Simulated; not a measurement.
# SrSi2Ag2: one candidate structure

Where does SrSi2Ag2 go from the start given, structure reported for this formula (I4/mmm, No. 139)?

Computed with an electronic-structure code (DFT r2SCAN, scalar-relativistic, plane waves, PAW, unless a step's input says otherwise).

**1. The starting structure**

It takes space group I4/mmm (No. 139, tetragonal). Conventional cell: a = 4.380 Å, b = 4.380 Å, c = 10.480 Å, α = 90.00°, β = 90.00°, γ = 90.00°. Around Sr (site symmetry 4/mmm) lie 8 Si at 3.31 Å and 8 Ag at 3.41 Å. Si (site symmetry 4mm) is surrounded by 1 Si at 2.33 Å and 4 Ag at 2.63 Å and 4 Sr at 3.31 Å. Ag (site symmetry -4m2) has 4 Si at 2.63 Å in its first shell of neighbours.

Structure file:

```xyz
5
Lattice="-2.1900 2.1900 5.2400 2.1900 -2.1900 5.2400 2.1900 2.1900 -5.2400" Properties=species:S:1:pos:R:3 pbc="T T T"
Sr    0.0000    0.0000    0.0000
Si    0.0000    0.0000    4.0767
Si    0.0000    0.0000    6.4033
Ag    0.0000    2.1900    2.6200
Ag    2.1900    0.0000    2.6200
```

**2. Probe: one point at the start**

Input file input.yaml:

```yaml
crystal:
  lattice:
    - [-2.19, 2.19, 5.24]
    - [2.19, -2.19, 5.24]
    - [2.19, 2.19, -5.24]
  atoms:
    - { symbol: Sr, position: [0.0, 0.0, 0.0] }
    - { symbol: Si, position: [0.389, 0.389, 0.0] }
    - { symbol: Si, position: [0.611, 0.611, 0.0] }
    - { symbol: Ag, position: [0.75, 0.25, 0.5] }
    - { symbol: Ag, position: [0.25, 0.75, 0.5] }
basis:
  ecutwfc: 500
kpoints:
  mp_grid: { grid: [6, 6, 6] }
hamiltonian:
  xc: r2scan
scf:
  occupations: { method: gaussian, width: 0.1 }
  lower_state_search: "off"
output:
  forces: true
  stress: true
  eigenvalues: true
```

The run is started by

```console
dft run input.yaml --threads 1 --pin off --max-ram 2560MiB --backend cpu --events-out ev --progress --plain --runs-dir out
```

The log of the run, shortened:

```text
[...]
SCF converged after 7 iterations
Free energy (F): -20042.694433 eV
[...]
E sigma→0 (E₀):  -20042.690663 eV
Entropy (-TS):   -0.007539 eV (-1.508 meV/atom)
Fermi energy:    11.368801 eV
[...]
--- Forces (eV/Å), atoms counted from 1 ---
  atom   1  Sr    -0.00000000    -0.00000000     0.00000000
  atom   2  Si     0.00000000     0.00000000     0.08452088
  atom   3  Si    -0.00000000     0.00000000    -0.08452088
  atom   4  Ag     0.00000000     0.00000000    -0.00000000
  atom   5  Ag    -0.00000000     0.00000000     0.00000000
[...]
--- Stress (GPa, compression-positive) ---
        0.337808      -0.000000       0.000000
       -0.000000       0.337808      -0.000000
        0.000000      -0.000000       0.278488
  P = ⅓ Tr σ = 0.3180 GPa (3.180 kbar)
--- Band table (eV; the first three rows and the last of 30) ---
[...]
```

It took 7.9 s on 1 thread of Intel Xeon 6975P-C (Granite Rapids), shared host; peak memory 0.88 GiB.

From the probe: pressure 0.3 GPa, largest force 0.08 eV/Å, gap on this mesh none (metal). The gap decides the next run's mesh: 12×12×12 points.

**3. Relaxing cell and atoms**

Edit input.yaml of step 2 so:

```diff
@@ -14,3 +14,3 @@
 kpoints:
-  mp_grid: { grid: [6, 6, 6] }
+  mp_grid: { grid: [12, 12, 12] }
 hamiltonian:
@@ -19,3 +19,2 @@
   occupations: { method: gaussian, width: 0.1 }
-  lower_state_search: "off"
 output:
@@ -24 +23,10 @@
   eigenvalues: true
+  write_density: true
+  write_potential: true
+  elf: true
+  volumetric_format: npy
+relax:
+  adjacent_minimum: "off"
+  f_tol: 0.01
+  max_steps: 80
+  cell: { stress_tol: 0.05 }
```

The run is started by

```console
dft run input.yaml --threads 1 --pin off --max-ram 2560MiB --backend cpu --events-out ev --progress --plain --runs-dir out
```

The log of the run:

```text
Warning: RAYON_NUM_THREADS=1 ignored (pool sized by the plan → 1); use --threads N
Engine: dft, x86_64-unknown-linux-gnu
Pseudopotentials: kind: paw
Pseudopotential: Sr, paw, valence charge 10, recommended cutoff 500 eV (meta_gga), Sr.paw
Pseudopotential: Si, paw, valence charge 4, recommended cutoff 500 eV (meta_gga), Si.paw
Pseudopotential: Ag, paw, valence charge 19, recommended cutoff 500 eV (meta_gga), Ag.paw
Functional definition: r2SCAN
  parameter k0 = 0.174
  parameter k1 = 0.065
  parameter a1 = 4.9479
  exchange = r2scan_x(k0 = k0, k1 = k1, a1 = a1)
  correlation = r2scan_c
Crystal: 5 atoms, lattice volume = 100.526 Å³
Basis set: ecut = 500 eV, 2515 PW (Γ), exchange–correlation on 180×180×180 points (64 copies of the dense FFT grid, shifted against one another)
Bands: 34, of which v1, the nominal top of the filled ones, is band 28 counted from 1 (27 counted from 0)
Symmetry: 16 space group operations
Space group: I4/mmm (ITA 139), of the structure as read, at distance tolerance 4.6e-5 Å
k-points: 163 of 1728
Non-local potential: Sr, projectors of the file, l = 0: 3, l = 1: 2, l = 2: 2
Non-local potential: Si, projectors of the file, l = 0: 2, l = 1: 2, l = 2: 2
Non-local potential: Ag, projectors of the file, l = 0: 3, l = 1: 2, l = 2: 2, l = 3: 1
PAW form: soft (Blöchl's): semilocal exchange-correlation on the pseudo side does not see the compensation charge
PAW frozen core: Sr, regenerated for the run's functional (the file was generated under x = pbe(κ = 0.804, μ = 0.2195149727645171), c = pbe(β = 0.06672455060314922))
PAW frozen core: Si, regenerated for the run's functional (the file was generated under x = pbe(κ = 0.804, μ = 0.2195149727645171), c = pbe(β = 0.06672455060314922))
PAW frozen core: Ag, regenerated for the run's functional (the file was generated under x = pbe(κ = 0.804, μ = 0.2195149727645171), c = pbe(β = 0.06672455060314922))
PAW one-centre angular grid: Sr, 302 points (default); XC on 160 Gauss nodes
PAW one-centre angular grid: Si, 302 points (default); XC on 160 Gauss nodes
PAW one-centre angular grid: Ag, 590 points (default); XC on 160 Gauss nodes
Initial density: superposition of atomic densities (neutral atoms: chi_scale 0, normalization atom), corrected by the library's trained network
Initial wavefunctions: pseudopotential atomic-orbital guess
Functional: x = r2scan, c = r2scan; τ floored in thin density (d = 2e-4 eV/Å³)
SCF iter   1: F=—  HF=-20042.635546 eV  |F-HF|=—  |Δ(HF+E_count)|=         —  Δρ=7.58e-3  dr2=8.79e-2  dr2_τ=1.67e-2  ethr=1.77e-3  ⟨swp⟩=8.0  Hψ=27077  notcnv=0  defer=25
preconditioner: auto → Kerker (q_TF=auto, 2.475 Å⁻¹)  [metal: Δε(μ)=0.041 eV  Ē_g=10.514 eV  σ=0.100 eV  W_gap=0.22  n_scr=32 (ndim 8)  ℏωp=22.8 eV  f_vac=0.000  D(μ)=1.23/eV (n_scr^D=2)]
SCF iter   2: F=—  HF=-20042.698290 eV  |F-HF|=—  |Δ(HF+E_count)|=   6.27e-2  Δρ=3.77e-3  dr2=1.69e-2  dr2_τ=1.16e-3  ethr=1.57e-4  ⟨swp⟩=2.1  Hψ=9825  notcnv=0  defer=238
SCF iter   3: F=—  HF=-20042.696534 eV  |F-HF|=—  |Δ(HF+E_count)|=   1.76e-3  Δρ=1.68e-3  dr2=5.41e-3  dr2_τ=9.62e-5  ethr=3.02e-5  ⟨swp⟩=1.3  Hψ=5408  notcnv=0  defer=238
SCF iter   4: F=—  HF=-20042.695559 eV  |F-HF|=—  |Δ(HF+E_count)|=   9.75e-4  Δρ=5.23e-4  dr2=5.09e-4  dr2_τ=9.72e-6  ethr=9.67e-6  ⟨swp⟩=2.3  Hψ=7581  notcnv=0  defer=238
SCF iter   5: F=—  HF=-20042.695479 eV  |F-HF|=—  |Δ(HF+E_count)|=   8.02e-5  Δρ=1.59e-4  dr2=3.22e-5  dr2_τ=1.37e-6  ethr=9.08e-7  ⟨swp⟩=2.0  Hψ=8368  notcnv=0  defer=238
SCF iter   6: F=—  HF=-20042.695444 eV  |F-HF|=—  |Δ(HF+E_count)|=   3.50e-5  Δρ=3.23e-5  dr2=1.18e-6  dr2_τ=6.66e-8  ethr=5.76e-8  ⟨swp⟩=2.0  Hψ=8574  notcnv=0  defer=238
SCF iter   7: F=—  HF=-20042.695444 eV  |F-HF|=—  |Δ(HF+E_count)|=   8.18e-7  Δρ=1.21e-5  dr2=1.85e-7  dr2_τ=6.66e-9  ethr=2.10e-9  ⟨swp⟩=2.0  Hψ=8372  notcnv=0  defer=238
SCF iter   8: F=-20042.695445 eV  HF=-20042.695445 eV  |F-HF|=4.91e-10  |Δ(HF+E_count)|=   6.98e-8  Δρ=1.78e-6  dr2=4.29e-9  dr2_τ=3.59e-10  ethr=1.79e-10  ⟨swp⟩=15.9  Hψ=44210  notcnv=0
SCF 1 converged in 8 iterations: F = -20042.695445 eV  dr2 = 4.29e-9
relax step   1: F+E_penalty+E_count = -20042.69544454 eV  Δ(F+E_penalty+E_count) = +0.000e0 eV  max|allowed force component| = 1.892e-2 eV/Å  Δτ_max = 0.0000 Å  P = +0.371 GPa  Ω = 100.526 Å³  (8 SCF iters, dr2 threshold 1.00e-7 eV, accepted)
Crystal: 5 atoms, lattice volume = 101.087 Å³
Basis set: ecut = 500 eV, 2519 PW (Γ), exchange–correlation on 180×180×180 points (64 copies of the dense FFT grid, shifted against one another)
Initial density: handed on by an earlier stage of this run
Initial wavefunctions: those handed on with the density
iter 1 solved again at ethr=2.71e-6 eV; its pass at ethr=3.10e-3 eV (dr2=1.52e-3 eV) is discarded
SCF iter   1: F=—  HF=-20042.693834 eV  |F-HF|=—  |Δ(HF+E_count)|=         —  Δρ=1.06e-3  dr2=1.75e-3  dr2_τ=1.53e-3  ethr=2.71e-6  ⟨swp⟩=2.3  Hψ=26504  notcnv=0
preconditioner: auto → Kerker (q_TF=auto, 2.473 Å⁻¹)  [metal: Δε(μ)=0.007 eV  Ē_g=10.416 eV  σ=0.100 eV  W_gap=0.04  n_scr=32 (ndim 8)  ℏωp=22.8 eV  f_vac=0.000  D(μ)=1.23/eV (n_scr^D=2)]
SCF iter   2: F=—  HF=-20042.695968 eV  |F-HF|=—  |Δ(HF+E_count)|=   2.13e-3  Δρ=3.42e-4  dr2=2.52e-4  dr2_τ=1.45e-5  ethr=2.71e-6  ⟨swp⟩=2.1  Hψ=9174  notcnv=0
SCF iter   3: F=—  HF=-20042.695897 eV  |F-HF|=—  |Δ(HF+E_count)|=   7.07e-5  Δρ=1.96e-4  dr2=1.18e-4  dr2_τ=2.28e-6  ethr=4.50e-7  ⟨swp⟩=1.1  Hψ=5565  notcnv=0
SCF iter   4: F=—  HF=-20042.695873 eV  |F-HF|=—  |Δ(HF+E_count)|=   2.42e-5  Δρ=4.40e-5  dr2=4.61e-6  dr2_τ=1.23e-7  ethr=2.11e-7  ⟨swp⟩=2.4  Hψ=8352  notcnv=0
SCF iter   5: F=—  HF=-20042.695872 eV  |F-HF|=—  |Δ(HF+E_count)|=   3.17e-7  Δρ=1.45e-5  dr2=5.04e-7  dr2_τ=1.19e-8  ethr=8.24e-9  ⟨swp⟩=2.0  Hψ=8546  notcnv=0
SCF iter   6: F=-20042.695872 eV  HF=-20042.695872 eV  |F-HF|=6.47e-9  |Δ(HF+E_count)|=   7.85e-9  Δρ=3.51e-6  dr2=9.79e-9  dr2_τ=5.30e-10  ethr=7.12e-10  ⟨swp⟩=12.0  Hψ=44895  notcnv=0
SCF 2 converged in 6 iterations: F = -20042.695872 eV  dr2 = 9.79e-9
relax step   2: F+E_penalty+E_count = -20042.69587247 eV  Δ(F+E_penalty+E_count) = -4.279e-4 eV  max|allowed force component| = 2.852e-3 eV/Å  Δτ_max = 0.0012 Å  P = -0.063 GPa  Ω = 101.087 Å³  energy of the carried Pulay correction = -1.293e-4 eV  (6 SCF iters, dr2 threshold 3.99e-7 eV, accepted)
Crystal: 5 atoms, lattice volume = 101.002 Å³
iter 1 solved again at ethr=6.99e-8 eV; its pass at ethr=3.10e-3 eV (dr2=3.91e-5 eV) is discarded
SCF iter   1: F=—  HF=-20042.695878 eV  |F-HF|=—  |Δ(HF+E_count)|=         —  Δρ=1.49e-4  dr2=4.24e-5  dr2_τ=5.62e-5  ethr=6.99e-8  ⟨swp⟩=2.0  Hψ=26920  notcnv=0
preconditioner: auto → Kerker (q_TF=auto, 2.473 Å⁻¹)  [metal: Δε(μ)=0.010 eV  Ē_g=10.409 eV  σ=0.100 eV  W_gap=0.06  n_scr=32 (ndim 8)  ℏωp=22.8 eV  f_vac=0.000  D(μ)=1.22/eV (n_scr^D=2)]
SCF iter   2: F=—  HF=-20042.695960 eV  |F-HF|=—  |Δ(HF+E_count)|=   8.22e-5  Δρ=5.98e-5  dr2=1.02e-5  dr2_τ=2.84e-7  ethr=6.99e-8  ⟨swp⟩=2.0  Hψ=9503  notcnv=0
SCF iter   3: F=—  HF=-20042.695919 eV  |F-HF|=—  |Δ(HF+E_count)|=   4.14e-5  Δρ=3.47e-5  dr2=4.72e-6  dr2_τ=7.07e-8  ethr=1.82e-8  ⟨swp⟩=1.1  Hψ=5567  notcnv=0
SCF iter   4: F=—  HF=-20042.695918 eV  |F-HF|=—  |Δ(HF+E_count)|=   9.65e-7  Δρ=8.71e-6  dr2=1.48e-7  dr2_τ=4.27e-9  ethr=8.44e-9  ⟨swp⟩=2.1  Hψ=7254  notcnv=0
SCF iter   5: F=—  HF=-20042.695918 eV  |F-HF|=—  |Δ(HF+E_count)|=   1.22e-8  Δρ=2.88e-6  dr2=2.05e-8  dr2_τ=4.49e-10  ethr=2.64e-10  ⟨swp⟩=2.0  Hψ=8497  notcnv=0
SCF iter   6: F=-20042.695918 eV  HF=-20042.695918 eV  |F-HF|=3.31e-10  |Δ(HF+E_count)|=  3.89e-10  Δρ=7.48e-7  dr2=4.48e-10  dr2_τ=1.63e-11  ethr=2.80e-11  ⟨swp⟩=8.7  Hψ=34121  notcnv=0
SCF 3 converged in 6 iterations: F = -20042.695918 eV  dr2 = 4.48e-10
relax step   3: F+E_penalty+E_count = -20042.69591795 eV  Δ(F+E_penalty+E_count) = -4.548e-5 eV  max|allowed force component| = 1.420e-3 eV/Å  Δτ_max = 0.0004 Å  P = -0.002 GPa  Ω = 101.002 Å³  energy of the carried Pulay correction = -1.098e-4 eV  (6 SCF iters, dr2 threshold 1.57e-8 eV, accepted)
Initial wavefunctions: pseudopotential atomic-orbital guess (no wavefunctions were taken with the density)
iter 1 solved again at ethr=1.16e-6 eV; its pass at ethr=3.10e-3 eV (dr2=6.49e-4 eV) is discarded
SCF iter   1: F=—  HF=-20042.696051 eV  |F-HF|=—  |Δ(HF+E_count)|=         —  Δρ=4.15e-5  dr2=4.39e-8  dr2_τ=1.15e-7  ethr=1.16e-6  ⟨swp⟩=3.3  Hψ=40735  notcnv=0
eigensolver tolerance schedule: the retry pair's looser diagonalisation over-reported the residual by 14770.14 of it (diagonalisation noise at an unbounded share of the residual, at the tolerance the schedule requests for it); recorded, not acted on — ethr = c·dr2/N_el stays at c = 1.0e-1
preconditioner: auto → Kerker (q_TF=auto, 2.473 Å⁻¹)  [metal: Δε(μ)=0.010 eV  Ē_g=10.410 eV  σ=0.100 eV  W_gap=0.06  n_scr=32 (ndim 8)  ℏωp=22.8 eV  f_vac=0.000  D(μ)=1.22/eV (n_scr^D=2)]
SCF iter   2: F=—  HF=-20042.696027 eV  |F-HF|=—  |Δ(HF+E_count)|=   2.39e-5  Δρ=2.11e-5  dr2=1.16e-8  dr2_τ=1.27e-7  ethr=7.84e-11  ⟨swp⟩=4.0  Hψ=15904  notcnv=0
SCF iter   3: F=—  HF=-20042.696032 eV  |F-HF|=—  |Δ(HF+E_count)|=   4.82e-6  Δρ=2.21e-6  dr2=6.53e-10  dr2_τ=3.03e-9  ethr=2.07e-11  ⟨swp⟩=2.0  Hψ=8824  notcnv=0
SCF iter   4: F=—  HF=-20042.696032 eV  |F-HF|=—  |Δ(HF+E_count)|=   4.42e-8  Δρ=4.24e-7  dr2=8.35e-11  dr2_τ=1.33e-10  ethr=1.17e-12  ⟨swp⟩=2.0  Hψ=9257  notcnv=0
SCF iter   5: F=-20042.696032 eV  HF=-20042.696032 eV  |F-HF|=1.46e-11  |Δ(HF+E_count)|=  3.89e-10  Δρ=2.07e-7  dr2=3.05e-11  dr2_τ=1.12e-11  ethr=1.00e-12  ⟨swp⟩=7.5  Hψ=28979  notcnv=0
SCF 4 converged in 5 iterations: F = -20042.696032 eV  dr2 = 3.05e-11
relax step   4: F+E_penalty+E_count = -20042.69603156 eV  Δ(F+E_penalty+E_count) = -1.136e-4 eV  max|allowed force component| = 1.417e-3 eV/Å  Δτ_max = 0.0000 Å  P = -0.001 GPa  Ω = 101.002 Å³  stress off target by 1.43e-3 GPa  SCF on the basis re-selected at this cell (its energy is not comparable with the rows above)  (5 SCF iters)
basis re-selected at this cell: Δ(F+E_penalty+E_count) = -1.136e-4 eV, ΔP = +0.001 GPa vs the last step (what re-selecting the basis moved, of the pressure what is left beyond the Pulay correction that the steps carried, after the strain that the cell walked since its last selection, with what the two solves' SCF thresholds leave and, on support functions, any second-order correction that the steps lacked; it is no measure of the basis error at this ecutwfc). This SCF's stress stands 1.43e-3 GPa from its target on what of the cell is left free (relax.cell.stress_tol is 5.00e-2 GPa) and its largest allowed force component is 1.42e-3 eV/Å (relax.f_tol is 1.00e-2 eV/Å): within both
SCF converged after 5 iterations
Free energy (F): -20042.696032 eV
Harris-Foulkes:  -20042.696032 eV  (|F-HF|=1.46e-11)
Internal energy: -20042.689909 eV  (E = F + TS)
E sigma→0 (E₀):  -20042.692970 eV
Entropy (-TS):   -0.006123 eV (-1.225 meV/atom)
Fermi energy:    11.411816 eV
--- Per-component energies (eV) ---
  E_band       = -768.525347
  E_kinetic    = 1380.966201
  E_local      = -7334.178393  (includes V_loc(G=0)·N_el)
  E_nonlocal   = 409.290760
  E_hartree    = 3212.343628
  E_xc         = -624.871692
  E_vxc        = -806.186490  (∫ρ·V_xc dr)
  E_paw        = -11595.543533  (= ΣΔE_a)
  E_vpaw       = -895.050851  (= ΣTr[D̂ρ^β])
  E_aug_tail   = 0.000149  (compensation charges beyond the density's cutoff)
  E_vtau       = 51.945915  (kinetic-family band-sum trace: ∫τ·v_τ [+ j·A + Jᵃ·Aᵃ] dr)
  E_ewald      = -5489.379506
  E_core_change = -1.317524  (= ΣΔE_core)
  E_smearing   = -0.006123  (= −TS)
  E_closure    = -0.000000  (closes the sum)
  Σ components = -20042.696032   (vs F -20042.696032, Δ=0.00e0)
--- Forces (eV/Å), atoms counted from 1 ---
  atom   1  Sr    -0.00000000     0.00000000     0.00000000
  atom   2  Si     0.00000000     0.00000000     0.00141717
  atom   3  Si    -0.00000000     0.00000000    -0.00141717
  atom   4  Ag    -0.00000000    -0.00000000     0.00000000
  atom   5  Ag     0.00000000    -0.00000000     0.00000000
  max |Σ_I F_I| component: 1.73e-17 eV/Å
--- Stress (GPa, compression-positive) ---
       -0.000388      -0.000000      -0.000000
       -0.000000      -0.000388       0.000000
        0.000000      -0.000000      -0.001431
  P = ⅓ Tr σ = -0.0007 GPa (-0.007 kbar)
--- Band table (eV; the first three rows and the last of 163) ---
  k-point 0: bands = ["-83.7356", "-83.7314", "-46.3412", "-46.3369", "-46.3369", "-46.3344", "-46.3016", "-46.3016", "-24.8062", "-6.3198", "-6.2248", "-6.2248", "0.9444", "3.6348", "4.9582", "5.3744", "5.4700", "5.4700", "6.4511", "6.4511", "6.6283", "6.9048", "7.4740", "7.4917", "7.6666", "10.4958", "10.4958", "11.8585", "11.8585", "12.3110", "14.5394", "15.3102", "15.7945", "15.8347"]
  k-point 1: bands = ["-83.7354", "-83.7316", "-46.3409", "-46.3371", "-46.3346", "-46.3343", "-46.3042", "-46.3014", "-24.8056", "-6.3181", "-6.2357", "-6.2311", "1.0387", "3.6633", "5.0343", "5.3588", "5.5005", "5.5229", "6.3089", "6.4563", "6.6058", "6.8577", "7.3409", "7.6071", "7.6381", "10.2496", "10.4862", "11.2280", "11.4754", "13.1259", "15.0963", "15.5300", "15.6893", "16.2481"]
  k-point 2: bands = ["-83.7351", "-83.7319", "-46.3403", "-46.3378", "-46.3352", "-46.3273", "-46.3114", "-46.3009", "-24.8040", "-6.3136", "-6.2621", "-6.2480", "1.2871", "3.7384", "5.1613", "5.3473", "5.6593", "5.6739", "6.0665", "6.4570", "6.5388", "6.7344", "6.9477", "7.5335", "7.8110", "9.8289", "10.4464", "10.5733", "10.8840", "14.3145", "15.6250", "15.6619", "16.3908", "16.4658"]
  k-point 162: bands = ["-83.7356", "-83.7314", "-46.3412", "-46.3369", "-46.3369", "-46.3344", "-46.3016", "-46.3016", "-24.8058", "-6.3442", "-6.2233", "-6.2233", "1.6741", "2.6587", "5.0279", "5.3840", "5.4753", "5.4753", "5.9329", "6.3972", "6.3972", "6.4818", "6.9060", "7.4917", "9.9024", "9.9024", "11.2281", "12.2369", "14.2064", "14.2762", "14.3528", "14.3528", "15.6500", "16.0236"]
--- Relaxed structure (3 steps of the walk, 3 accepted, 1 SCFs on fresh bases) ---
  F+E_penalty+E_count = -20042.69603156 eV   max|allowed force component| = 1.417e-3 eV/Å   (the final SCF, on the basis selected at the relaxed cell)
  cell:  # Å, volume = 101.0018 Å³
    - [-2.193078376296471, 2.193078376296471, 5.250020441178917]
    - [2.193078376296471, -2.193078376296471, 5.250020441178917]
    - [2.193078376296471, 2.193078376296471, -5.250020441178917]
  atoms:
    - { symbol: Sr, position: [-7.241808404006128e-21, -7.241808404006223e-21, 9.745760652516031e-35] }
    - { symbol: Si, position: [0.3891553211499119, 0.3891553211499119, -4.948762474595837e-35] }
    - { symbol: Si, position: [0.6108446788500882, 0.6108446788500882, -2.70835998608711e-35] }
    - { symbol: Ag, position: [0.7500000000000001, 0.24999999999999994, 0.5000000000000001] }
    - { symbol: Ag, position: [0.24999999999999994, 0.7500000000000001, 0.5000000000000001] }
```

It took 1.9 min on 1 thread of Intel Xeon 6975P-C (Granite Rapids), shared host; peak memory 1.2 GiB.

Step by step:

| step | E - E(step 1) (eV/cell) | largest force component (eV/Å) | pressure (GPa) | volume (Å³) |
| --- | --- | --- | --- | --- |
| 1 | 0.0000 | 0.0189 | 0.37 | 100.53 |
| 2 | -0.0004 | 0.0029 | -0.06 | 101.09 |
| 3 | -0.0005 | 0.0014 | 0.00 | 101.00 |
| 4 | -0.0006 | 0.0014 | 0.00 | 101.00 |

Step 1 is the start. Step 4 repeats the geometry before it on a plane-wave basis chosen anew for that cell, so its energy need not be comparable with the rows above.

Lengths and angles in the start's conventional setting:

|  | before | after | change |
| --- | --- | --- | --- |
| a (Å) | 4.380 | 4.386 | +0.1 % |
| b (Å) | 4.380 | 4.386 | +0.1 % |
| c (Å) | 10.480 | 10.500 | +0.2 % |
| volume (Å³/atom) | 20.11 | 20.20 | +0.5 % |
| shortest distance (Å) | 2.327 | 2.328 | +0.1 % |
| space group (0.01 Å) | I4/mmm | I4/mmm | same |

Forces and stress were held to the start's 16 operations: a distortion of lower symmetry was not tested.

Axes a, b and c in the maps are those of this run's conventional cell (a, b, c = 4.386, 4.386, 10.500 Å).

Density in a lattice plane of the grid's cell (edges 4.39 and 10.50 Å, at 0.000 of the third edge), which holds Sr and Si and Ag.

Values in e/Å³, 12 rows by 6 columns:
```
 1.05  0.32  0.08  0.09  0.08  0.32
 0.05  0.08  0.35  1.27  0.35  0.08
 0.13  0.18  3.16 20.12  3.16  0.18
 0.29  0.38  0.42  1.27  0.42  0.38
 0.13  0.35  0.15  0.09  0.15  0.35
 0.54  0.30  0.09  0.04  0.09  0.30
 0.13  0.35  0.15  0.09  0.15  0.35
 0.29  0.38  0.42  1.27  0.42  0.38
 0.13  0.18  3.16 20.12  3.16  0.18
 0.05  0.08  0.35  1.27  0.35  0.08
 1.05  0.32  0.08  0.09  0.08  0.32
 1.00  1.70  0.08  0.04  0.08  1.70
```
Columns run along the first of these edges and rows up along the second, over one cell in 6 and 12 even steps from the bottom left corner. Atoms in the plane (fractional): Sr at (0.00, 0.00), Si at (0.00, 0.39), Si at (0.00, 0.61), Ag at (0.50, 0.75), Ag at (0.50, 0.25).

ELF in the same plane.

Values, 12 rows by 6 columns:
```
0.82 0.42 0.09 0.23 0.09 0.42
0.03 0.13 0.24 0.36 0.24 0.13
0.33 0.24 0.46 0.85 0.46 0.24
0.37 0.74 0.22 0.36 0.22 0.74
0.32 0.62 0.53 0.23 0.53 0.62
0.86 0.74 0.32 0.06 0.32 0.74
0.32 0.62 0.53 0.23 0.53 0.62
0.37 0.74 0.22 0.36 0.22 0.74
0.33 0.24 0.46 0.85 0.46 0.24
0.03 0.13 0.24 0.36 0.24 0.13
0.82 0.42 0.09 0.23 0.09 0.42
0.00 0.85 0.04 0.06 0.04 0.85
```
Columns run along the first of these edges and rows up along the second, over one cell in 6 and 12 even steps from the bottom left corner. Atoms in the plane (fractional): Sr at (0.00, 0.00), Si at (0.00, 0.39), Si at (0.00, 0.61), Ag at (0.50, 0.75), Ag at (0.50, 0.25).

Both are smooth fields of the valence electrons: close to the nuclei they are not physical.

Outside the cores ELF peaks at 0.86 on the Si–Si line, 1.2 Å from Si; 0.78 on the Si–Ag line, 0.9 Å from Si.

[end of part 1 of 2]
